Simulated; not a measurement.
**SnGe2Te3: from a guess to a relaxed structure**

Aim: relax a trial structure of SnGe2Te3 and see where it ends.

Computed with an electronic-structure code (DFT PBE, scalar-relativistic, plane waves, PAW, unless a step's input says otherwise).

**1. The system as given**

It takes space group P3m1 (No. 156, trigonal). The conventional cell has a = 4.211 Å, b = 4.211 Å, c = 11.094 Å, α = 90.00°, β = 90.00°, γ = 120.00°. Sn (site symmetry 3m) has 3 Te at 2.83 Å as nearest neighbours. Ge (site symmetry 3m) is surrounded by 3 Te at 2.83 Å. Around Te (site symmetry 3m) lie 3 Ge at 2.83 Å. Around Te (site symmetry 3m) lie 3 Sn at 2.83 Å.

Structure file:

```cif
data_structure
_symmetry_space_group_name_H-M 'P 1'
_symmetry_Int_Tables_number 1
_cell_length_a 4.2106
_cell_length_b 4.2106
_cell_length_c 11.0941
_cell_angle_alpha 90.000
_cell_angle_beta 90.000
_cell_angle_gamma 120.000
_cell_volume 170.34
loop_
_atom_site_label
_atom_site_type_symbol
_atom_site_fract_x
_atom_site_fract_y
_atom_site_fract_z
_atom_site_occupancy
Sn1 Sn 0.66667 0.33333 0.67444 1
Ge1 Ge 0.00000 0.00000 0.00778 1
Ge2 Ge 0.33333 0.66667 0.34111 1
Te1 Te 0.00000 0.00000 0.47122 1
Te2 Te 0.66667 0.33333 0.13789 1
Te3 Te 0.33333 0.66667 0.80456 1
```

The start is an ordering of an alloy on its end members' structure types: elements ordered on the sites of the GeTe type, Ge/Sn on Ge (P3m1, No. 156).

**2. The guess as it stands, on a coarse mesh**

File input.yaml:

```yaml
crystal:
  lattice:
    - [4.21064406, 0.0, 0.0]
    - [-2.10532203, 3.64652472, 0.0]
    - [0.0, 0.0, 11.09414004]
  atoms:
    - { symbol: Sn, position: [0.66666667, 0.33333333, 0.67444346] }
    - { symbol: Ge, position: [0.0, 0.0, 0.0077768] }
    - { symbol: Ge, position: [0.33333333, 0.66666667, 0.34111013] }
    - { symbol: Te, position: [0.0, 0.0, 0.47122318] }
    - { symbol: Te, position: [0.66666667, 0.33333333, 0.13788984] }
    - { symbol: Te, position: [0.33333333, 0.66666667, 0.80455651] }
basis:
  ecutwfc: 420
kpoints:
  mp_grid: { grid: [6, 6, 2] }
hamiltonian:
  xc: pbe
scf:
  occupations: { method: gaussian, width: 0.1 }
  lower_state_search: "off"
output:
  forces: true
  stress: true
  eigenvalues: true
```

Run with:

```console
dft run input.yaml --threads 1 --pin off --max-ram 2560MiB --backend cpu --events-out ev --progress --plain --runs-dir out
```

Log (excerpt; [...] marks lines left out):

```text
Warning: RAYON_NUM_THREADS=1 ignored (pool sized by the plan → 1); use --threads N
[...]
Pseudopotentials: kind: paw
Pseudopotential: Sn, paw, valence charge 14, recommended cutoff 420 eV (normal), Sn.paw
Pseudopotential: Ge, paw, valence charge 14, recommended cutoff 420 eV (normal), Ge.paw
Pseudopotential: Te, paw, valence charge 16, recommended cutoff 420 eV (normal), Te.paw
Functional definition: PBE
[...]
Crystal: 6 atoms, lattice volume = 170.342 Å³
Basis set: ecut = 420 eV, 3295 PW (Γ), exchange–correlation on 60×60×150 points (8 copies of the dense FFT grid, shifted against one another)
Bands: 54, of which v1, the nominal top of the filled ones, is band 45 counted from 1 (44 counted from 0)
[...]
SCF converged after 8 iterations
Free energy (F): -35554.637430 eV
[...]
E sigma→0 (E₀):  -35554.637428 eV
Entropy (-TS):   -0.000006 eV (-0.001 meV/atom)
Fermi energy:    9.598656 eV
[...]
--- Forces (eV/Å), atoms counted from 1 ---
  atom   1  Sn    -0.00000000    -0.00000000    -1.23444742
  atom   2  Ge     0.00000000    -0.00000000    -0.01684239
  atom   3  Ge     0.00000000    -0.00000000    -0.15167198
  atom   4  Te    -0.00000000     0.00000000    -0.21864824
  atom   5  Te     0.00000000     0.00000000     0.07953143
  atom   6  Te     0.00000000     0.00000000     1.54208115
[...]
--- Stress (GPa, compression-positive) ---
        4.336206       0.000000       0.000000
        0.000000       4.336206      -0.000000
        0.000000      -0.000000       3.344654
  P = ⅓ Tr σ = 4.0057 GPa (40.057 kbar)
--- Band table (eV; the first three rows and the last of 14) ---
[...]
```

It took 27 s on 1 thread of AMD EPYC (Zen 3), shared host; peak memory 0.46 GiB.

Read-out: pressure 4.0 GPa, largest force 1.54 eV/Å, gap on this mesh 0.54 eV. A cheap, loose relaxation comes first.

**3. A loose first relaxation**

input.yaml, as its differences from that of step 2:

```diff
@@ -25 +25,6 @@
   eigenvalues: true
+relax:
+  adjacent_minimum: "off"
+  f_tol: 0.04
+  max_steps: 70
+  cell: { stress_tol: 0.4 }
```

Run with:

```console
dft run input.yaml --threads 1 --pin off --max-ram 2560MiB --backend cpu --events-out ev --progress --plain --runs-dir out
```

Log:

```text
Warning: RAYON_NUM_THREADS=1 ignored (pool sized by the plan → 1); use --threads N
Engine: dft, x86_64-unknown-linux-gnu
[... 5 set-up lines as earlier in the session ...]
  parameter kappa = 0.804
  parameter beta = 0.06672455060314922
  exchange = pbe_x(kappa = kappa, mu = beta*pi^2/3)
  correlation = pbe_c(beta = beta)
Crystal: 6 atoms, lattice volume = 170.342 Å³
Basis set: ecut = 420 eV, 3295 PW (Γ), exchange–correlation on 60×60×150 points (8 copies of the dense FFT grid, shifted against one another)
Bands: 54, of which v1, the nominal top of the filled ones, is band 45 counted from 1 (44 counted from 0)
Symmetry: 6 space group operations
Space group: P3m1 (ITA 156), of the structure as read, at distance tolerance 5.5e-5 Å
k-points: 14 of 72 (time reversal used)
Non-local potential: Sn, projectors of the file, l = 0: 2, l = 1: 2, l = 2: 2, l = 3: 2
Non-local potential: Ge, projectors of the file, l = 0: 2, l = 1: 2, l = 2: 3, l = 3: 1
Non-local potential: Te, projectors of the file, l = 0: 2, l = 1: 2, l = 2: 2, l = 3: 2
PAW form: soft (Blöchl's): semilocal exchange-correlation on the pseudo side does not see the compensation charge
PAW one-centre angular grid: Sn, 590 points (default); XC on 64 Gauss nodes
PAW one-centre angular grid: Ge, 590 points (default); XC on 64 Gauss nodes
PAW one-centre angular grid: Te, 590 points (default); XC on 64 Gauss nodes
Initial density: superposition of atomic densities (neutral atoms: chi_scale 0, normalization atom), corrected by the library's trained network
Initial wavefunctions: pseudopotential atomic-orbital guess
Functional: x = pbe(κ = 0.804, μ = 0.2195149727645171), c = pbe(β = 0.06672455060314922)
SCF iter   1: F=—  HF=-35554.640963 eV  |F-HF|=—  |Δ(HF+E_count)|=         —  Δρ=1.52e-3  dr2=6.78e-3  ethr=1.77e-3  ⟨swp⟩=7.1  Hψ=2954  notcnv=0  defer=2
preconditioner: auto → Resta (q_TF=auto, 2.453 Å⁻¹)  ε∞=4.5  [insulator: Δε(μ)=0.533 eV  Ē_g=8.372 eV  σ=0.100 eV  W_gap=1.00  n_scr=50 (ndim 8)  ℏωp=15.6 eV  f_vac=0.008  D(μ)=0.00/eV (n_scr^D=0)  ε∞_Penn≈4.5]
SCF iter   2: F=—  HF=-35554.637421 eV  |F-HF|=—  |Δ(HF+E_count)|=   3.54e-3  Δρ=8.08e-4  dr2=1.40e-3  ethr=7.53e-6  ⟨swp⟩=2.7  Hψ=1664  notcnv=0  defer=2
SCF iter   3: F=—  HF=-35554.637492 eV  |F-HF|=—  |Δ(HF+E_count)|=   7.09e-5  Δρ=2.93e-4  dr2=3.01e-4  ethr=1.55e-6  ⟨swp⟩=2.0  Hψ=977  notcnv=0  defer=2
SCF iter   4: F=—  HF=-35554.637525 eV  |F-HF|=—  |Δ(HF+E_count)|=   3.30e-5  Δρ=1.03e-4  dr2=2.28e-5  ethr=3.34e-7  ⟨swp⟩=2.0  Hψ=844  notcnv=0  defer=2
SCF iter   5: F=—  HF=-35554.637428 eV  |F-HF|=—  |Δ(HF+E_count)|=   9.66e-5  Δρ=4.02e-5  dr2=4.78e-6  ethr=2.54e-8  ⟨swp⟩=2.3  Hψ=1121  notcnv=0  defer=2
SCF iter   6: F=—  HF=-35554.637430 eV  |F-HF|=—  |Δ(HF+E_count)|=   1.77e-6  Δρ=1.16e-5  dr2=5.27e-7  ethr=5.31e-9  ⟨swp⟩=2.0  Hψ=885  notcnv=0  defer=2
SCF iter   7: F=—  HF=-35554.637430 eV  |F-HF|=—  |Δ(HF+E_count)|=   1.99e-7  Δρ=5.63e-6  dr2=3.64e-7  ethr=1.11e-10  ⟨swp⟩=10.5  Hψ=3533  notcnv=0
SCF iter   8: F=-35554.637430 eV  HF=-35554.637430 eV  |F-HF|=1.85e-9  |Δ(HF+E_count)|=   1.05e-9  Δρ=1.93e-6  dr2=1.59e-8  ethr=1.11e-10  ⟨swp⟩=3.2  Hψ=2558  notcnv=0
SCF 1 converged in 8 iterations: F = -35554.637430 eV  dr2 = 1.59e-8
relax step   1: F+E_penalty+E_count = -35554.63743044 eV  Δ(F+E_penalty+E_count) = +0.000e0 eV  max|allowed force component| = 1.542e0 eV/Å  Δτ_max = 0.0000 Å  P = +4.006 GPa  Ω = 170.342 Å³  (8 SCF iters, dr2 threshold 1.00e-7 eV, accepted)
Crystal: 6 atoms, lattice volume = 180.369 Å³
Basis set: ecut = 420 eV, 3499 PW (Γ), exchange–correlation on 60×60×150 points (8 copies of the dense FFT grid, shifted against one another)
Initial density: handed on by an earlier stage of this run
Initial wavefunctions: those handed on with the density
iter 1 solved again at ethr=1.79e-4 eV; its pass at ethr=3.10e-3 eV (dr2=1.61e-1 eV) is discarded
SCF iter   1: F=—  HF=-35554.923941 eV  |F-HF|=—  |Δ(HF+E_count)|=         —  Δρ=5.03e-3  dr2=1.62e-1  ethr=1.79e-4  ⟨swp⟩=1.3  Hψ=3598  notcnv=0
preconditioner: auto → Resta (q_TF=auto, 2.430 Å⁻¹)  ε∞=4.5  [insulator: Δε(μ)=0.560 eV  Ē_g=8.058 eV  σ=0.100 eV  W_gap=1.00  n_scr=50 (ndim 8)  ℏωp=15.1 eV  f_vac=0.015  D(μ)=0.00/eV (n_scr^D=0)  ε∞_Penn≈4.5]
SCF iter   2: F=—  HF=-35554.900432 eV  |F-HF|=—  |Δ(HF+E_count)|=   2.35e-2  Δρ=2.67e-3  dr2=2.12e-2  ethr=1.79e-4  ⟨swp⟩=2.0  Hψ=895  notcnv=0
SCF iter   3: F=—  HF=-35554.897596 eV  |F-HF|=—  |Δ(HF+E_count)|=   2.84e-3  Δρ=1.33e-3  dr2=5.60e-3  ethr=2.35e-5  ⟨swp⟩=2.0  Hψ=896  notcnv=0
SCF iter   4: F=—  HF=-35554.897307 eV  |F-HF|=—  |Δ(HF+E_count)|=   2.89e-4  Δρ=3.58e-4  dr2=4.23e-4  ethr=6.22e-6  ⟨swp⟩=2.0  Hψ=927  notcnv=0
SCF iter   5: F=—  HF=-35554.897278 eV  |F-HF|=—  |Δ(HF+E_count)|=   2.95e-5  Δρ=1.42e-4  dr2=4.20e-5  ethr=4.70e-7  ⟨swp⟩=2.0  Hψ=1104  notcnv=0
SCF iter   6: F=—  HF=-35554.897273 eV  |F-HF|=—  |Δ(HF+E_count)|=   4.59e-6  Δρ=5.42e-5  dr2=5.19e-6  ethr=4.66e-8  ⟨swp⟩=2.0  Hψ=1092  notcnv=0
SCF iter   7: F=—  HF=-35554.897279 eV  |F-HF|=—  |Δ(HF+E_count)|=   5.45e-6  Δρ=1.86e-5  dr2=6.26e-7  ethr=5.76e-9  ⟨swp⟩=2.0  Hψ=1093  notcnv=0
SCF iter   8: F=-35554.897280 eV  HF=-35554.897280 eV  |F-HF|=4.31e-8  |Δ(HF+E_count)|=   1.18e-6  Δρ=4.38e-6  dr2=5.13e-8  ethr=6.67e-10  ⟨swp⟩=7.5  Hψ=3188  notcnv=0
SCF 2 converged in 8 iterations: F = -35554.897280 eV  dr2 = 5.13e-8
relax step   2: F+E_penalty+E_count = -35554.89727989 eV  Δ(F+E_penalty+E_count) = -2.598e-1 eV  max|allowed force component| = 6.215e-1 eV/Å  Δτ_max = 0.1948 Å  P = -0.060 GPa  Ω = 180.369 Å³  energy of the carried Pulay correction = -1.766e-3 eV  (8 SCF iters, dr2 threshold 6.00e-7 eV, accepted)
Crystal: 6 atoms, lattice volume = 184.201 Å³
Basis set: ecut = 420 eV, 3573 PW (Γ), exchange–correlation on 60×60×150 points (8 copies of the dense FFT grid, shifted against one another)
iter 1 solved again at ethr=1.63e-4 eV; its pass at ethr=3.10e-3 eV (dr2=1.47e-1 eV) is discarded
SCF iter   1: F=—  HF=-35554.857882 eV  |F-HF|=—  |Δ(HF+E_count)|=         —  Δρ=3.46e-3  dr2=1.47e-1  ethr=1.63e-4  ⟨swp⟩=1.1  Hψ=4093  notcnv=0
preconditioner: auto → Resta (q_TF=auto, 2.421 Å⁻¹)  ε∞=4.6  [insulator: Δε(μ)=0.307 eV  Ē_g=7.916 eV  σ=0.100 eV  W_gap=0.97  n_scr=50 (ndim 8)  ℏωp=15.0 eV  f_vac=0.014  D(μ)=0.05/eV (n_scr^D=0)  ε∞_Penn≈4.6]
SCF iter   2: F=—  HF=-35554.839604 eV  |F-HF|=—  |Δ(HF+E_count)|=   1.83e-2  Δρ=1.80e-3  dr2=1.36e-2  ethr=1.63e-4  ⟨swp⟩=2.0  Hψ=937  notcnv=0
SCF iter   3: F=—  HF=-35554.837848 eV  |F-HF|=—  |Δ(HF+E_count)|=   1.76e-3  Δρ=1.00e-3  dr2=3.42e-3  ethr=1.51e-5  ⟨swp⟩=1.8  Hψ=820  notcnv=0
SCF iter   4: F=—  HF=-35554.837530 eV  |F-HF|=—  |Δ(HF+E_count)|=   3.18e-4  Δρ=3.18e-4  dr2=3.16e-4  ethr=3.80e-6  ⟨swp⟩=2.0  Hψ=915  notcnv=0
SCF iter   5: F=—  HF=-35554.837426 eV  |F-HF|=—  |Δ(HF+E_count)|=   1.04e-4  Δρ=1.12e-4  dr2=2.95e-5  ethr=3.52e-7  ⟨swp⟩=2.0  Hψ=1176  notcnv=0
SCF iter   6: F=—  HF=-35554.837430 eV  |F-HF|=—  |Δ(HF+E_count)|=   3.89e-6  Δρ=4.29e-5  dr2=3.39e-6  ethr=3.28e-8  ⟨swp⟩=2.0  Hψ=1176  notcnv=0
SCF iter   7: F=-35554.837435 eV  HF=-35554.837435 eV  |F-HF|=5.34e-7  |Δ(HF+E_count)|=   4.62e-6  Δρ=1.32e-5  dr2=3.56e-7  ethr=6.67e-10  ⟨swp⟩=7.5  Hψ=3289  notcnv=0
SCF 3 converged in 7 iterations: F = -35554.837435 eV  dr2 = 3.56e-7
relax step   3: F+E_penalty+E_count = -35554.83743547 eV  Δ(F+E_penalty+E_count) = +5.984e-2 eV  max|allowed force component| = 5.540e-1 eV/Å  Δτ_max = 0.1033 Å  P = -1.243 GPa  Ω = 184.201 Å³  energy of the carried Pulay correction = -2.415e-3 eV  (7 SCF iters, dr2 threshold 6.00e-7 eV, rejected (line search))
[... 15 lines left out ...]
relax step   4: F+E_penalty+E_count = -35554.93599260 eV  Δ(F+E_penalty+E_count) = -3.871e-2 eV  max|allowed force component| = 2.246e-1 eV/Å  Δτ_max = 0.0494 Å  P = -0.082 GPa  Ω = 180.260 Å³  energy of the carried Pulay correction = -1.748e-3 eV  (10 SCF iters, accepted)
[... 10 lines left out ...]
relax step   5: F+E_penalty+E_count = -35554.94601371 eV  Δ(F+E_penalty+E_count) = -1.002e-2 eV  max|allowed force component| = 4.535e-2 eV/Å  Δτ_max = 0.0397 Å  P = -0.068 GPa  Ω = 179.993 Å³  energy of the carried Pulay correction = -1.702e-3 eV  (6 SCF iters, dr2 threshold 6.00e-7 eV, accepted)
[... 9 lines left out ...]
relax step   6: F+E_penalty+E_count = -35554.94671930 eV  Δ(F+E_penalty+E_count) = -7.056e-4 eV  max|allowed force component| = 9.261e-3 eV/Å  Δτ_max = 0.0137 Å  P = +0.017 GPa  Ω = 179.934 Å³  energy of the carried Pulay correction = -1.692e-3 eV  (5 SCF iters, dr2 threshold 1.29e-7 eV, accepted)
Initial wavefunctions: pseudopotential atomic-orbital guess (no wavefunctions were taken with the density)
iter 1 solved again at ethr=2.10e-7 eV; its pass at ethr=3.10e-3 eV (dr2=1.89e-4 eV) is discarded
SCF iter   1: F=—  HF=-35554.930998 eV  |F-HF|=—  |Δ(HF+E_count)|=         —  Δρ=8.01e-4  dr2=3.08e-5  ethr=2.10e-7  ⟨swp⟩=3.3  Hψ=4830  notcnv=0
preconditioner: auto → Resta (q_TF=auto, 2.431 Å⁻¹)  ε∞=4.5  [insulator: Δε(μ)=0.664 eV  Ē_g=8.057 eV  σ=0.100 eV  W_gap=1.00  n_scr=50 (ndim 8)  ℏωp=15.2 eV  f_vac=0.010  D(μ)=0.00/eV (n_scr^D=0)  ε∞_Penn≈4.5]
SCF iter   2: F=—  HF=-35554.944033 eV  |F-HF|=—  |Δ(HF+E_count)|=   1.30e-2  Δρ=4.04e-4  dr2=6.49e-6  ethr=3.42e-8  ⟨swp⟩=2.0  Hψ=966  notcnv=0
SCF iter   3: F=—  HF=-35554.948239 eV  |F-HF|=—  |Δ(HF+E_count)|=   4.21e-3  Δρ=4.95e-5  dr2=4.37e-7  ethr=7.21e-9  ⟨swp⟩=2.0  Hψ=966  notcnv=0
SCF iter   4: F=—  HF=-35554.948301 eV  |F-HF|=—  |Δ(HF+E_count)|=   6.20e-5  Δρ=7.74e-6  dr2=1.73e-7  ethr=4.85e-10  ⟨swp⟩=2.0  Hψ=1106  notcnv=0
SCF iter   5: F=—  HF=-35554.948302 eV  |F-HF|=—  |Δ(HF+E_count)|=   1.06e-6  Δρ=2.52e-6  dr2=2.00e-8  ethr=1.93e-10  ⟨swp⟩=2.0  Hψ=819  notcnv=0
SCF iter   6: F=—  HF=-35554.948302 eV  |F-HF|=—  |Δ(HF+E_count)|=   5.08e-8  Δρ=1.10e-6  dr2=4.25e-9  ethr=4.27e-12  ⟨swp⟩=6.4  Hψ=2792  notcnv=0
SCF iter   7: F=-35554.948302 eV  HF=-35554.948302 eV  |F-HF|=1.96e-10  |Δ(HF+E_count)|=   4.05e-9  Δρ=3.28e-7  dr2=7.04e-10  ethr=4.27e-12  ⟨swp⟩=4.0  Hψ=2273  notcnv=0
SCF 7 converged in 7 iterations: F = -35554.948302 eV  dr2 = 7.04e-10
relax step   7: F+E_penalty+E_count = -35554.94830184 eV  Δ(F+E_penalty+E_count) = -1.583e-3 eV  max|allowed force component| = 9.437e-3 eV/Å  Δτ_max = 0.0000 Å  P = +0.015 GPa  Ω = 179.934 Å³  stress off target by 2.18e-2 GPa  SCF on the basis re-selected at this cell (its energy is not comparable with the rows above)  (7 SCF iters)
basis re-selected at this cell: Δ(F+E_penalty+E_count) = -1.583e-3 eV, ΔP = -0.003 GPa vs the last step (what re-selecting the basis moved, of the pressure what is left beyond the Pulay correction that the steps carried, after the strain that the cell walked since its last selection, with what the two solves' SCF thresholds leave and, on support functions, any second-order correction that the steps lacked; it is no measure of the basis error at this ecutwfc). This SCF's stress stands 2.18e-2 GPa from its target on what of the cell is left free (relax.cell.stress_tol is 4.00e-1 GPa) and its largest allowed force component is 9.44e-3 eV/Å (relax.f_tol is 4.00e-2 eV/Å): within both
SCF converged after 7 iterations
Free energy (F): -35554.948302 eV
Harris-Foulkes:  -35554.948302 eV  (|F-HF|=1.96e-10)
Internal energy: -35554.948302 eV  (E = F + TS)
E sigma→0 (E₀):  -35554.948302 eV
Entropy (-TS):   -0.000000 eV (-0.000 meV/atom)
Fermi energy:    8.722803 eV
--- Per-component energies (eV) ---
  E_band       = -1199.980334
  E_kinetic    = 943.069379
  E_local      = -9604.101636  (includes V_loc(G=0)·N_el)
  E_nonlocal   = -136.293666
  E_hartree    = 5114.856675
  E_xc         = -905.378649
  E_vxc        = -535.209673  (∫ρ·V_xc dr)
  E_paw        = -22149.751540  (= ΣΔE_a)
  E_vpaw       = -2097.158874  (= ΣTr[D̂ρ^β])
  E_aug_tail   = 0.000107  (compensation charges beyond the density's cutoff)
  E_ewald      = -8817.348973
  E_smearing   = -0.000000  (= −TS)
  E_closure    = -0.000000  (closes the sum)
  Σ components = -35554.948302   (vs F -35554.948302, Δ=0.00e0)
--- Forces (eV/Å), atoms counted from 1 ---
  atom   1  Sn     0.00000000     0.00000000     0.00943647
  atom   2  Ge     0.00000000     0.00000000    -0.00418518
  atom   3  Ge     0.00000000     0.00000000    -0.00254096
  atom   4  Te    -0.00000000    -0.00000000    -0.00087841
  atom   5  Te    -0.00000000    -0.00000000     0.00296033
  atom   6  Te    -0.00000000    -0.00000000    -0.00479530
  max |Σ_I F_I| component: 3.05e-6 eV/Å
--- Stress (GPa, compression-positive) ---
        0.011107      -0.000000       0.000000
       -0.000000       0.011107       0.000000
        0.000000       0.000000       0.021810
  P = ⅓ Tr σ = 0.0147 GPa (0.147 kbar)
--- Band table (eV; the first three rows and the last of 14) ---
  k-point 0: bands = ["-28.2566", "-28.2566", "-28.2494", "-28.2494", "-28.2401", "-28.2401", "-28.2337", "-28.2303", "-28.2303", "-28.2232", "-28.1684", "-28.1684", "-28.1673", "-28.1625", "-28.1625", "-16.2555", "-16.2555", "-16.2485", "-16.2485", "-16.2469", "-16.2257", "-16.2257", "-16.2178", "-16.2178", "-16.2156", "-12.9599", "-12.9599", "-12.9394", "-12.9394", "-12.9369", "-4.0796", "-3.3800", "-3.1544", "0.9884", "1.2909", "3.6393", "6.7699", "6.8722", "6.8722", "7.0040", "7.0040", "7.2505", "7.2505", "7.7393", "8.3591", "9.7799", "9.7799", "10.0869", "10.2082", "10.2082", "10.2404", "11.4153", "11.8891", "11.8891"]
  k-point 1: bands = ["-28.2566", "-28.2566", "-28.2494", "-28.2494", "-28.2401", "-28.2401", "-28.2337", "-28.2303", "-28.2303", "-28.2232", "-28.1684", "-28.1684", "-28.1673", "-28.1625", "-28.1625", "-16.2555", "-16.2555", "-16.2485", "-16.2485", "-16.2469", "-16.2256", "-16.2256", "-16.2178", "-16.2178", "-16.2156", "-12.9599", "-12.9599", "-12.9394", "-12.9394", "-12.9369", "-3.9723", "-3.7128", "-2.8708", "0.3597", "2.5386", "2.8260", "6.8754", "6.8754", "6.9802", "6.9802", "7.0756", "7.2859", "7.2859", "7.5994", "8.3720", "9.4755", "9.4755", "9.7624", "10.8140", "11.0003", "11.0003", "11.1318", "11.2704", "11.2704"]
  k-point 2: bands = ["-28.2566", "-28.2562", "-28.2494", "-28.2490", "-28.2403", "-28.2402", "-28.2335", "-28.2304", "-28.2303", "-28.2230", "-28.1685", "-28.1684", "-28.1671", "-28.1625", "-28.1622", "-16.2560", "-16.2550", "-16.2488", "-16.2485", "-16.2466", "-16.2261", "-16.2252", "-16.2181", "-16.2178", "-16.2153", "-12.9614", "-12.9571", "-12.9413", "-12.9396", "-12.9352", "-3.8499", "-3.1849", "-2.9746", "0.9861", "1.3385", "2.8468", "5.3031", "5.8609", "6.2203", "6.7254", "6.7376", "7.1979", "7.3085", "7.5478", "8.3573", "9.6489", "9.8037", "10.4351", "10.6871", "11.3501", "11.3550", "11.5637", "11.6746", "12.4034"]
  k-point 13: bands = ["-28.2558", "-28.2556", "-28.2486", "-28.2484", "-28.2405", "-28.2405", "-28.2329", "-28.2306", "-28.2306", "-28.2223", "-28.1687", "-28.1686", "-28.1665", "-28.1617", "-28.1617", "-16.2566", "-16.2546", "-16.2489", "-16.2488", "-16.2454", "-16.2266", "-16.2246", "-16.2184", "-16.2183", "-16.2142", "-12.9622", "-12.9544", "-12.9426", "-12.9421", "-12.9295", "-2.3252", "-2.3190", "-2.2456", "0.2231", "0.2475", "1.3829", "4.2523", "4.3105", "4.5222", "5.0595", "5.1507", "5.2057", "7.5364", "7.6541", "7.6964", "9.5573", "9.6705", "9.7602", "12.6401", "12.7376", "12.9473", "13.1564", "13.2958", "13.3732"]
--- Relaxed structure (6 steps of the walk, 5 accepted, 1 SCFs on fresh bases) ---
  F+E_penalty+E_count = -35554.94830184 eV   max|allowed force component| = 9.437e-3 eV/Å   (the final SCF, on the basis selected at the relaxed cell)
  cell:  # Å, volume = 179.9339 Å³
    - [4.31426399429452, -1.3166118111895352e-33, 9.595063429091346e-18]
    - [-2.15713199714726, 3.7362622176915763, -6.427473742876049e-19]
    - [2.5280925172269726e-17, 1.2640462586134865e-17, 11.162689327011671]
  atoms:
    - { symbol: Sn, position: [0.6666666666666666, 0.33333333333333326, 0.6714680398362036] }
    - { symbol: Ge, position: [1.0672995714302762e-18, 4.781699268722142e-19, 0.012023766177987949] }
    - { symbol: Ge, position: [0.33333333333333326, 0.6666666666666665, 0.3300935144263759] }
    - { symbol: Te, position: [-3.114920617792538e-18, -1.3955419864233611e-18, 0.45882838207728166] }
    - { symbol: Te, position: [0.6666666666666666, 0.33333333333333326, 0.14086566942519965] }
    - { symbol: Te, position: [0.33333333333333326, 0.6666666666666665, 0.823720548056951] }
```

Wall time 3.6 min (1 thread of AMD EPYC (Zen 3), shared host); peak memory 0.48 GiB.

The steps of the relaxation:

| step | energy from step 1 (eV/cell) | largest force component (eV/Å) | pressure (GPa) | volume (Å³) |
| --- | --- | --- | --- | --- |
| 1 | 0.0000 | 1.5421 | 4.01 | 170.34 |
| 2 | -0.2598 | 0.6215 | -0.06 | 180.37 |
| 3 | -0.2000 | 0.5540 | -1.24 | 184.20 |
| 4 | -0.2986 | 0.2246 | -0.08 | 180.26 |
| 5 | -0.3086 | 0.0453 | -0.07 | 179.99 |
| 6 | -0.3093 | 0.0093 | 0.02 | 179.93 |
| 7 | -0.3109 | 0.0094 | 0.01 | 179.93 |

Step 1 is the start. Step 7 repeats the geometry before it on a plane-wave basis chosen anew for that cell, so its energy need not be comparable with the rows above. Step 3 was tried and not accepted.

|  | before | after | change |
| --- | --- | --- | --- |
| a (Å) | 4.211 | 4.314 | +2.5 % |
| b (Å) | 4.211 | 4.314 | +2.5 % |
| c (Å) | 11.094 | 11.163 | +0.6 % |
| volume (Å³/atom) | 28.39 | 29.99 | +5.6 % |
| shortest distance (Å) | 2.827 | 2.876 | +1.7 % |
| space group (0.01 Å) | P3m1 | P3m1 | same |

Forces and stress were held to the start's 6 operations: a distortion of lower symmetry was not tested.

(Continued in part 2 of 3.)
